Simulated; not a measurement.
**C3H11AlSi: a spread of methods and bases**

How do the results and run time of C3H11AlSi respond when the settings are drawn wide?

The runs use an electronic-structure code, Gaussian basis; the settings change from run to run.

## 1. The geometry

The structure was relaxed beforehand with PBE0-D4 in a triple-zeta def2 set.

SMILES `C[Si](C)(C)[AlH2]`, 16 atoms, charge 0, spin multiplicity 1.

Atoms are counted from 1 here; the program's logs count them from 0.

Bond lengths: C1–Si2 1.887 Å, C1–H6 1.095 Å, C1–H7 1.093 Å, C1–H8 1.093 Å, Si2–C3 1.887 Å, Si2–C4 1.884 Å, Si2–Al5 2.470 Å, C3–H9 1.093 Å, C3–H10 1.093 Å, C3–H11 1.095 Å, C4–H12 1.093 Å, C4–H13 1.095 Å, C4–H14 1.093 Å, Al5–H15 1.597 Å, Al5–H16 1.596 Å. Angles: Si2–C1–H6 110.1°, Si2–C1–H7 111.8°, Si2–C1–H8 111.5°, H6–C1–H7 107.7°, H6–C1–H8 107.8°, H7–C1–H8 107.9°, C1–Si2–C3 108.0°, C1–Si2–C4 108.5°, C1–Si2–Al5 110.0°, C3–Si2–C4 108.5°, C3–Si2–Al5 109.9°, C4–Si2–Al5 111.9°, Si2–C3–H9 111.8°, Si2–C3–H10 111.5°, Si2–C3–H11 110.1°, H9–C3–H10 107.9°, H9–C3–H11 107.7°, H10–C3–H11 107.8° and more.

## 2. wB97M-V/cc-pVDZ

Options: atoms shaken by 0.03 Å.

Contents of in.yaml:

```yaml
crystal:
  periodic: [false, false, false]
  atoms:
    - {symbol: C, position_ang: [-0.691877, 0.636967, -1.656456]}
    - {symbol: Si, position_ang: [-0.039321, -0.035797, 0.016451]}
    - {symbol: C, position_ang: [1.672799, 0.760185, 0.316478]}
    - {symbol: C, position_ang: [0.152529, -1.845637, -0.073739]}
    - {symbol: Al, position_ang: [-1.532178, 0.647031, 1.914702]}
    - {symbol: H, position_ang: [0.054839, 0.418754, -2.367759]}
    - {symbol: H, position_ang: [-1.655383, 0.158467, -1.865721]}
    - {symbol: H, position_ang: [-0.760623, 1.708449, -1.646819]}
    - {symbol: H, position_ang: [2.174688, 0.408960, 1.152394]}
    - {symbol: H, position_ang: [1.608580, 1.814380, 0.359610]}
    - {symbol: H, position_ang: [2.367095, 0.506719, -0.546891]}
    - {symbol: H, position_ang: [-0.780519, -2.368308, -0.290662]}
    - {symbol: H, position_ang: [0.855497, -2.104792, -0.902648]}
    - {symbol: H, position_ang: [0.581848, -2.300091, 0.844306]}
    - {symbol: H, position_ang: [-1.846150, 2.146847, 2.111482]}
    - {symbol: H, position_ang: [-2.193066, -0.467808, 2.863206]}
basis:
  gaussian: {orbitals: cc-pVDZ}
hamiltonian: {xc: {name: wB97M-V}}
output: {forces: true}
```

Command:

```console
$ dft run in.yaml --threads 4 --pin off --events-out ev --progress --plain --max-ram 11315MiB
```

Standard output, cut to the lines that bear on the results:

```text
Functional definition: wB97M-V
  name "wB97M-V"
  cite "Mardirossian & Head-Gordon, J. Chem. Phys. 144, 214110 (2016) doi:10.1063/1.4952647"
  cite "Becke, J. Chem. Phys. 107, 8554 (1997) doi:10.1063/1.475007"
  cite "Vydrov & Van Voorhis, J. Chem. Phys. 133, 244103 (2010) doi:10.1063/1.3521275"
  # Of w^i u^j: cxij and so on, Table III.
[...]
  gx(w, u) = 1 - cx + cx01*u + cx10*w
  gss(w, u) = css00 + css04*u^4 + css10*w + css20*w^2 + css43*w^4*u^3
  gos(w, u) = cos00 + cos10*w + (cos20 + cos21*u)*w^2 + (cos60 + cos61*u)*w^6
[...]
      + integral(e_c_pw_mod_opposite_spin*gos(b97_w_opposite, b97_u_opposite)) + vv10(b, c)
1229 factors; integrals over basis functions are off by at most 1.3e-3 eV
465 factors; integrals over basis functions are off by at most 8.9e-6 eV
[...]
mean field -17761.29840199 eV, -652.7156772328 hartree, gradient 3.8e-5 eV, S^2 0.000000; 0 other end points of the search recorded, 0 dependent functions left out
[...]
reference -17761.29846271 eV, -652.7156794640 hartree; 28, 28 occupied and 105, 105 virtual orbitals, 1229 factors
Total energy: -17761.29846271 eV, -652.7156794640 hartree
Atom 0 at    -0.691877     0.636967    -1.656456 Å, force    -0.449462    -0.602628     1.848562 eV/Å
Atom 1 at    -0.039321    -0.035797     0.016451 Å, force    -0.256837     1.822476     0.551227 eV/Å
Atom 2 at     1.672799     0.760185     0.316478 Å, force    -0.408671    -1.126449    -3.054065 eV/Å
Atom 3 at     0.152529    -1.845637    -0.073739 Å, force     0.934185    -1.594177    -0.354217 eV/Å
Atom 4 at    -1.532178     0.647031     1.914702 Å, force     0.293821    -0.909687    -0.526361 eV/Å
Atom 5 at     0.054839     0.418754    -2.367759 Å, force     1.002449    -0.687145    -1.485149 eV/Å
Atom 6 at    -1.655383     0.158467    -1.865721 Å, force    -0.046706     0.107082    -0.374390 eV/Å
Atom 7 at    -0.760623     1.708449    -1.646819 Å, force    -0.406565     0.936305     0.150323 eV/Å
Atom 8 at     2.174688     0.408960     1.152394 Å, force     1.028720    -0.858828     2.266830 eV/Å
Atom 9 at     1.608580     1.814380     0.359610 Å, force    -0.113586     1.654384     0.104961 eV/Å
Atom 10 at     2.367095     0.506719    -0.546891 Å, force    -0.669053     0.245721     0.548362 eV/Å
Atom 11 at    -0.780519    -2.368308    -0.290662 Å, force    -0.337155    -0.121297    -0.012692 eV/Å
Atom 12 at     0.855497    -2.104792    -0.902648 Å, force    -0.237326     0.067163     0.276067 eV/Å
Atom 13 at     0.581848    -2.300091     0.844306 Å, force    -0.172176     0.235497    -0.184406 eV/Å
Atom 14 at    -1.846150     2.146847     2.111482 Å, force    -0.187988     0.647386     0.226669 eV/Å
Atom 15 at    -2.193066    -0.467808     2.863206 Å, force     0.026351     0.184198     0.018279 eV/Å
Dipole moment:     0.126068    -0.070333    -0.127910 e Å
```

Wall time 9.5 s (4 threads of Arm Neoverse V2, shared host); peak memory 0.5 GiB.

Largest force 3.281 eV/Å, dipole 0.93 D.

## 3. B3LYP5/cc-pVTZ

Options: high accuracy.

Contents of in.yaml:

```yaml
crystal:
  periodic: [false, false, false]
  atoms:
    - {symbol: C, position_ang: [-0.678940, 0.620703, -1.631209]}
    - {symbol: Si, position_ang: [-0.010831, -0.017687, 0.014073]}
    - {symbol: C, position_ang: [1.688276, 0.755404, 0.291160]}
    - {symbol: C, position_ang: [0.194480, -1.886032, -0.107339]}
    - {symbol: Al, position_ang: [-1.534491, 0.623336, 1.849905]}
    - {symbol: H, position_ang: [0.014392, 0.371358, -2.440918]}
    - {symbol: H, position_ang: [-1.647311, 0.176338, -1.875137]}
    - {symbol: H, position_ang: [-0.802111, 1.706532, -1.618595]}
    - {symbol: H, position_ang: [2.153217, 0.392917, 1.211566]}
    - {symbol: H, position_ang: [1.626928, 1.844797, 0.353060]}
    - {symbol: H, position_ang: [2.355658, 0.504032, -0.539455]}
    - {symbol: H, position_ang: [-0.761207, -2.381090, -0.297124]}
    - {symbol: H, position_ang: [0.874832, -2.144925, -0.924799]}
    - {symbol: H, position_ang: [0.605166, -2.303198, 0.815554]}
    - {symbol: H, position_ang: [-1.873430, 2.158166, 2.129901]}
    - {symbol: H, position_ang: [-2.227627, -0.443450, 2.813560]}
basis:
  gaussian: {orbitals: cc-pVTZ}
hamiltonian: {xc: {name: B3LYP5}}
accuracy: high
output: {forces: true}
```

The command is unchanged.

Standard output, cut to the lines that bear on the results:

```text
Functional definition: B3LYP5
  name "B3LYP5"
  cite "Stephens, Devlin, Chabalowski & Frisch, J. Phys. Chem. 98, 11623 (1994) doi:10.1021/j100096a001"
  cite "Becke, Phys. Rev. A 38, 3098 (1988) doi:10.1103/PhysRevA.38.3098"
  cite "Lee, Yang & Parr, Phys. Rev. B 37, 785 (1988) doi:10.1103/PhysRevB.37.785"
  cite "Vosko, Wilk & Nusair, Can. J. Phys. 58, 1200 (1980) doi:10.1139/p80-159"
[...]
5664 factors; integrals over basis functions are off by at most 2.6e-8 eV
[...]
mean field -17763.03237638 eV, -652.7793996161 hartree, gradient 2.9e-8 eV, S^2 0.000000; 0 other end points of the search recorded, 0 dependent functions left out
[...]
reference -17763.03243029 eV, -652.7794015973 hartree; 28, 28 occupied and 284, 284 virtual orbitals, 5664 factors
Total energy: -17763.03243029 eV, -652.7794015973 hartree
[...]
Atom 6 at    -1.647311     0.176338    -1.875137 Å, force     0.034032     0.029856    -0.012977 eV/Å
Atom 7 at    -0.802111     1.706532    -1.618595 Å, force    -0.003844    -0.043102    -0.027648 eV/Å
Atom 8 at     2.153217     0.392917     1.211566 Å, force     0.003878     0.028124    -0.037850 eV/Å
Atom 9 at     1.626928     1.844797     0.353060 Å, force     0.030727    -0.041104     0.000461 eV/Å
Atom 10 at     2.355658     0.504032    -0.539455 Å, force     0.000119     0.024953     0.041779 eV/Å
Atom 11 at    -0.761207    -2.381090    -0.297124 Å, force     0.048024    -0.006317     0.005492 eV/Å
Atom 12 at     0.874832    -2.144925    -0.924799 Å, force    -0.027441    -0.021426     0.035040 eV/Å
Atom 13 at     0.605166    -2.303198     0.815554 Å, force    -0.014442    -0.009775    -0.045662 eV/Å
Atom 14 at    -1.873430     2.158166     2.129901 Å, force    -0.002667    -0.028252     0.005847 eV/Å
Atom 15 at    -2.227627    -0.443450     2.813560 Å, force     0.004863     0.026964    -0.008622 eV/Å
Dipole moment:     0.144832    -0.066136    -0.174682 e Å
```

Run time: 44 s. Hardware: 4 threads of Arm Neoverse V2, shared host; peak memory 3.2 GiB.

Largest force 0.263 eV/Å, dipole 1.14 D.

## 4. revPBE0/6-31G

Options: the search for lower states set to off.

in.yaml, as its differences from that of step 3:

```diff
@@ -20,5 +20,5 @@
 basis:
-  gaussian: {orbitals: cc-pVTZ}
-hamiltonian: {xc: {name: B3LYP5}}
-accuracy: high
+  gaussian: {orbitals: 6-31G}
+hamiltonian: {xc: {name: revPBE0}}
+scf: {lower_state_search: off}
 output: {forces: true}
```

The command is unchanged.

Standard output, cut to the lines that bear on the results:

```text
Functional definition: revPBE0
  name "revPBE0"
  cite "Zhang & Yang, Phys. Rev. Lett. 80, 890 (1998) doi:10.1103/PhysRevLett.80.890"
  cite "Adamo & Barone, J. Chem. Phys. 110, 6158 (1999) doi:10.1063/1.478522"
  cite "Perdew, Burke & Ernzerhof, Phys. Rev. Lett. 77, 3865 (1996) doi:10.1103/PhysRevLett.77.3865"
[...]
1011 factors; integrals over basis functions are off by at most 1.9e-4 eV
[...]
mean field -17758.65673324 eV, -652.6185976967 hartree, gradient 6.9e-6 eV, S^2 0.000000; 0 other end points of the search recorded, 0 dependent functions left out
[...]
reference -17758.65677336 eV, -652.6185991712 hartree; 28, 28 occupied and 47, 47 virtual orbitals, 1011 factors
Total energy: -17758.65677336 eV, -652.6185991712 hartree
Atom 0 at    -0.678940     0.620703    -1.631209 Å, force    -0.244207     0.235174    -0.587469 eV/Å
[...]
Atom 8 at     2.153217     0.392917     1.211566 Å, force     0.057386    -0.033244     0.084487 eV/Å
Atom 9 at     1.626928     1.844797     0.353060 Å, force     0.002233     0.103261     0.002628 eV/Å
Atom 10 at     2.355658     0.504032    -0.539455 Å, force     0.071255    -0.018399    -0.069296 eV/Å
Atom 11 at    -0.761207    -2.381090    -0.297124 Å, force    -0.084658    -0.055508    -0.020533 eV/Å
Atom 12 at     0.874832    -2.144925    -0.924799 Å, force     0.061871    -0.039150    -0.073496 eV/Å
Atom 13 at     0.605166    -2.303198     0.815554 Å, force     0.040784    -0.048007     0.081557 eV/Å
Atom 14 at    -1.873430     2.158166     2.129901 Å, force    -0.082533     0.307157     0.074126 eV/Å
Atom 15 at    -2.227627    -0.443450     2.813560 Å, force    -0.151030    -0.202427     0.207019 eV/Å
Dipole moment:     0.149274    -0.059946    -0.180232 e Å
Checks for a lower state left out: stability, starts, cluster_reference, orbital_swaps, neighbouring_geometries, increment
```

Run time: 1.1 s. Hardware: 4 threads of Arm Neoverse V2, shared host.

Largest force 0.687 eV/Å, dipole 1.16 D.

## 5. SVWN5/def2-SVPD

in.yaml, as its differences from that of step 4:

```diff
@@ -20,5 +20,3 @@
 basis:
-  gaussian: {orbitals: 6-31G}
-hamiltonian: {xc: {name: revPBE0}}
-scf: {lower_state_search: off}
-output: {forces: true}
+  gaussian: {orbitals: def2-SVPD}
+hamiltonian: {xc: {name: SVWN5}}
```

Launched as before.

Standard output:

```text
Functional definition: SVWN5
  name "SVWN5"
  cite "Dirac, Proc. Camb. Phil. Soc. 26, 376 (1930) doi:10.1017/S0305004100016108"
  cite "Slater, Phys. Rev. 81, 385 (1951) doi:10.1103/PhysRev.81.385"
  cite "Vosko, Wilk & Nusair, Can. J. Phys. 58, 1200 (1980) doi:10.1139/p80-159"
  exchange = slater_x
  correlation = vwn5_c
1668 factors; their error is unknown
mean field evaluation 1: about -17645.8284 eV, gradient 9.2e1 eV
mean field evaluation 2: about -17583.3244 eV, gradient 1.5e2 eV
mean field evaluation 4: about -17666.2424 eV, gradient 1.1e1 eV
mean field evaluation 8: about -17666.5756 eV, gradient 4.0e-1 eV
mean field evaluation 16: about -17666.5025 eV, gradient 5.1e-4 eV
mean field -17666.50251931 eV, -649.2319927990 hartree, gradient 1.7e-5 eV, S^2 0.000000; 0 other end points of the search recorded, 0 dependent functions left out
reference -17666.50257903 eV, -649.2319949938 hartree; 28, 28 occupied and 168, 168 virtual orbitals, 1668 factors
Total energy: -17666.50257903 eV, -649.2319949938 hartree
```

Wall time 1.4 s (4 threads of Arm Neoverse V2, shared host); peak memory 0.26 GiB.

## 6. PBE0/aug-pcseg-2

Set apart from the defaults: unrestricted orbitals, relativity set to none.

in.yaml, as its differences from that of step 5:

```diff
@@ -20,3 +20,5 @@
 basis:
-  gaussian: {orbitals: def2-SVPD}
-hamiltonian: {xc: {name: SVWN5}}
+  gaussian: {orbitals: aug-pcseg-2}
+magnetization: {spin_polarized: true, initial_magnetization: 0}
+hamiltonian: {xc: {name: PBE0}, pseudopotentials: {relativity: none}}
+output: {forces: true}
```

The command is unchanged.

Standard output, cut to the lines that bear on the results:

```text
Functional definition: PBE0
  name "PBE0"
  cite "Adamo & Barone, J. Chem. Phys. 110, 6158 (1999) doi:10.1063/1.478522"
  cite "Perdew, Burke & Ernzerhof, Phys. Rev. Lett. 77, 3865 (1996) doi:10.1103/PhysRevLett.77.3865"
  parent pbe
[...]
1969 factors; their error is unknown
[...]
mean field -17756.79451858 eV, -652.5501625703 hartree, gradient 8.0e-6 eV, S^2 0.000000; 0 other end points of the search recorded, 0 dependent functions left out
[...]
reference -17756.79458305 eV, -652.5501649395 hartree; 28, 28 occupied and 463, 463 virtual orbitals, 1969 factors
Total energy: -17756.79458305 eV, -652.5501649395 hartree
Atom 0 at    -0.678940     0.620703    -1.631209 Å, force    -0.017793     0.016472    -0.039525 eV/Å
Atom 1 at    -0.010831    -0.017687     0.014073 Å, force     0.005659    -0.002179    -0.006865 eV/Å
[...]
Atom 6 at    -1.647311     0.176338    -1.875137 Å, force     0.024167     0.014702     0.001949 eV/Å
Atom 7 at    -0.802111     1.706532    -1.618595 Å, force     0.000710    -0.028665    -0.005915 eV/Å
Atom 8 at     2.153217     0.392917     1.211566 Å, force    -0.007665     0.012798    -0.024265 eV/Å
Atom 9 at     1.626928     1.844797     0.353060 Å, force     0.007655    -0.028265    -0.000366 eV/Å
Atom 10 at     2.355658     0.504032    -0.539455 Å, force    -0.013626     0.008339     0.021325 eV/Å
Atom 11 at    -0.761207    -2.381090    -0.297124 Å, force     0.026970     0.007054     0.005527 eV/Å
Atom 12 at     0.874832    -2.144925    -0.924799 Å, force    -0.017621     0.002503     0.021358 eV/Å
Atom 13 at     0.605166    -2.303198     0.815554 Å, force    -0.011199     0.004999    -0.025700 eV/Å
Atom 14 at    -1.873430     2.158166     2.129901 Å, force     0.000981    -0.015816     0.000088 eV/Å
Atom 15 at    -2.227627    -0.443450     2.813560 Å, force     0.004790     0.013811    -0.007361 eV/Å
Dipole moment:     0.148198    -0.066789    -0.178778 e Å
```

It took 38 s on 4 threads of Arm Neoverse V2, shared host; peak memory 3.2 GiB.

Largest force 0.051 eV/Å, dipole 1.16 D, ⟨S²⟩ 0.000.

## 7. BHLYP/STO-3G

Options: charge +1, multiplicity 2, restricted open-shell orbitals, D3(BJ) dispersion.

in.yaml, as its differences from that of step 6:

```diff
@@ -20,5 +20,6 @@
 basis:
-  gaussian: {orbitals: aug-pcseg-2}
-magnetization: {spin_polarized: true, initial_magnetization: 0}
-hamiltonian: {xc: {name: PBE0}, pseudopotentials: {relativity: none}}
+  gaussian: {orbitals: STO-3G}
+total_charge: 1
+magnetization: {spin_polarized: false, initial_magnetization: 1}
+hamiltonian: {xc: {name: BHLYP}, dispersion: d3bj}
 output: {forces: true}
```

Launched as before.

Standard output, cut to the lines that bear on the results:

```text
Functional definition: BHLYP
  name "BHLYP"
  cite "Becke, J. Chem. Phys. 98, 1372 (1993) doi:10.1063/1.464304"
  cite "Becke, Phys. Rev. A 38, 3098 (1988) doi:10.1103/PhysRevA.38.3098"
  cite "Lee, Yang & Parr, Phys. Rev. B 37, 785 (1988) doi:10.1103/PhysRevB.37.785"
[...]
550 factors; integrals over basis functions are off by at most 4.7e-5 eV
[...]
mean field -17548.06605655 eV, -644.8795330720 hartree, gradient 4.2e-5 eV, S^2 0.750000; 0 other end points of the search recorded, 0 dependent functions left out
[...]
reference -17548.06622590 eV, -644.8795392954 hartree; 28, 27 occupied and 16, 17 virtual orbitals, 550 factors
Total energy: -17548.58823784 eV, -644.8987228803 hartree
Atom 0 at    -0.678940     0.620703    -1.631209 Å, force    -0.948623     0.404842     0.664997 eV/Å
Atom 1 at    -0.010831    -0.017687     0.014073 Å, force     1.941605    -0.701251    -2.340686 eV/Å
[...]
Atom 6 at    -1.647311     0.176338    -1.875137 Å, force     0.149085     0.053991    -0.026680 eV/Å
Atom 7 at    -0.802111     1.706532    -1.618595 Å, force     0.041801    -0.135014    -0.078770 eV/Å
Atom 8 at     2.153217     0.392917     1.211566 Å, force    -0.007848     0.045099    -0.154180 eV/Å
Atom 9 at     1.626928     1.844797     0.353060 Å, force     0.077128    -0.133270    -0.049095 eV/Å
Atom 10 at     2.355658     0.504032    -0.539455 Å, force    -0.359592    -0.172102    -0.085095 eV/Å
Atom 11 at    -0.761207    -2.381090    -0.297124 Å, force     0.163927     0.014584    -0.033202 eV/Å
Atom 12 at     0.874832    -2.144925    -0.924799 Å, force    -0.025187     0.404634     0.003154 eV/Å
Atom 13 at     0.605166    -2.303198     0.815554 Å, force    -0.000768     0.004437    -0.167930 eV/Å
Atom 14 at    -1.873430     2.158166     2.129901 Å, force     0.931842    -1.734403    -1.001325 eV/Å
Atom 15 at    -2.227627    -0.443450     2.813560 Å, force     1.274069     0.737635    -1.657933 eV/Å
Dipole moment:    -0.400888     0.157613     0.482808 e Å
```

Wall time 1.4 s (4 threads of Arm Neoverse V2, shared host).

Largest force 3.485 eV/Å.

## 8. wB97X-V/cc-pVTZ-DK

in.yaml, as its differences from that of step 7:

```diff
@@ -20,6 +20,3 @@
 basis:
-  gaussian: {orbitals: STO-3G}
-total_charge: 1
-magnetization: {spin_polarized: false, initial_magnetization: 1}
-hamiltonian: {xc: {name: BHLYP}, dispersion: d3bj}
-output: {forces: true}
+  gaussian: {orbitals: cc-pVTZ-DK}
+hamiltonian: {xc: {name: wB97X-V}}
```

Launched as before.

Standard output, cut to the lines that bear on the results:

```text
Functional definition: wB97X-V
  name "wB97X-V"
  cite "Mardirossian & Head-Gordon, Phys. Chem. Chem. Phys. 16, 9904 (2014) doi:10.1039/C3CP54374A"
  cite "Becke, J. Chem. Phys. 107, 8554 (1997) doi:10.1063/1.475007"
  cite "Vydrov & Van Voorhis, J. Chem. Phys. 133, 244103 (2010) doi:10.1063/1.3521275"
[...]
      + integral(e_c_pw_opposite_spin*poly(b97_u_opposite, cos0, cos1)) + vv10(b, c)
1724 factors; their error is unknown
463 factors; integrals over basis functions are off by at most 1.3e-5 eV
[...]
mean field -17793.76079489 eV, -653.9086481678 hartree, gradient 4.6e-5 eV, S^2 0.000000; 0 other end points of the search recorded, 0 dependent functions left out
reference -17793.76079209 eV, -653.9086480650 hartree; 28, 28 occupied and 284, 284 virtual orbitals, 1724 factors
Total energy: -17793.76079209 eV, -653.9086480650 hartree
Relativity: scalar
```

Wall time 13 s (4 threads of Arm Neoverse V2, shared host); peak memory 1 GiB.

## 9. PBE/cc-pVTZ

Set apart from the defaults: a grid of angular degree 47, D4 dispersion.

in.yaml, as its differences from that of step 8:

```diff
@@ -20,3 +20,3 @@
 basis:
-  gaussian: {orbitals: cc-pVTZ-DK}
-hamiltonian: {xc: {name: wB97X-V}}
+  gaussian: {orbitals: cc-pVTZ, final_grid: {core_spheres: 20, valence_spheres: 16, degree: 47}}
+hamiltonian: {xc: {name: PBE}, dispersion: d4}
```

Same command.

Standard output:

```text
Functional definition: PBE
  name "PBE"
  cite "Perdew, Burke & Ernzerhof, Phys. Rev. Lett. 77, 3865 (1996) doi:10.1103/PhysRevLett.77.3865"
  parent pbe
  parameter kappa = 0.804
  parameter beta = 0.06672455060314922
  exchange = pbe_x(kappa = kappa, mu = beta*pi^2/3)
  correlation = pbe_c(beta = beta)
1700 factors; their error is unknown
mean field evaluation 1: about -17731.6855 eV, gradient 9.9e1 eV
mean field evaluation 2: about -17666.9547 eV, gradient 1.6e2 eV
mean field evaluation 4: about -17753.9448 eV, gradient 1.2e1 eV
mean field evaluation 8: about -17754.3167 eV, gradient 4.0e-1 eV
mean field evaluation 16: about -17754.2735 eV, gradient 4.5e-4 eV
mean field -17754.27354478 eV, -652.4575184919 hartree, gradient 3.5e-5 eV, S^2 0.000000; 0 other end points of the search recorded, 0 dependent functions left out
reference -17754.27360292 eV, -652.4575206285 hartree; 28, 28 occupied and 284, 284 virtual orbitals, 1700 factors
Total energy: -17754.62553329 eV, -652.4704538312 hartree
```

Run time: 6 s. Hardware: 4 threads of Arm Neoverse V2, shared host; peak memory 0.5 GiB.

## 10. All runs side by side

```
             level  charge  multiplicity  geometry  functions  energy (eV)   time
   wB97M-V/cc-pVDZ       0             1    shaken        133   -17761.298  9.5 s
    B3LYP5/cc-pVTZ       0             1   relaxed        312   -17763.032   44 s
     revPBE0/6-31G       0             1   relaxed         75   -17758.657  1.1 s
   SVWN5/def2-SVPD       0             1   relaxed        196   -17666.503  1.4 s
  PBE0/aug-pcseg-2       0             1   relaxed        491   -17756.795   38 s
      BHLYP/STO-3G       1             2   relaxed         44   -17548.588  1.4 s
wB97X-V/cc-pVTZ-DK       0             1   relaxed        312   -17793.761   13 s
       PBE/cc-pVTZ       0             1   relaxed        312   -17754.626    6 s
```

## 11. Outcome

| quantity | value |
| --- | --- |
| runs | 8 |
| quickest | revPBE0/6-31G, 1.1 s |
| slowest | B3LYP5/cc-pVTZ, 44 s |
| spread of total energies, same state and geometry | 127.3 eV |
| dipole, same state and geometry | 1.14 to 1.16 D |

In words: Run time spans a factor of 38, from revPBE0/6-31G to B3LYP5/cc-pVTZ. The jobs differ in tasks and options as well as level. Total energies at one charge and spin differ by 127 eV between levels, so only differences within one level mean anything. Some of these runs are scalar-relativistic and others not, which shifts the totals of all-electron atoms past neon by several eV an atom and more; core potentials, where a basis has them, take the core out of the total altogether. At the PBE0-D4/def2-TZVP geometry and in the same state, the sound runs without point charges leave forces up to 0.69 eV/Å (revPBE0/6-31G), against 3.3 eV/Å where the atoms were moved. At that geometry and state the dipole changes by 2 % between the lowest and highest value.
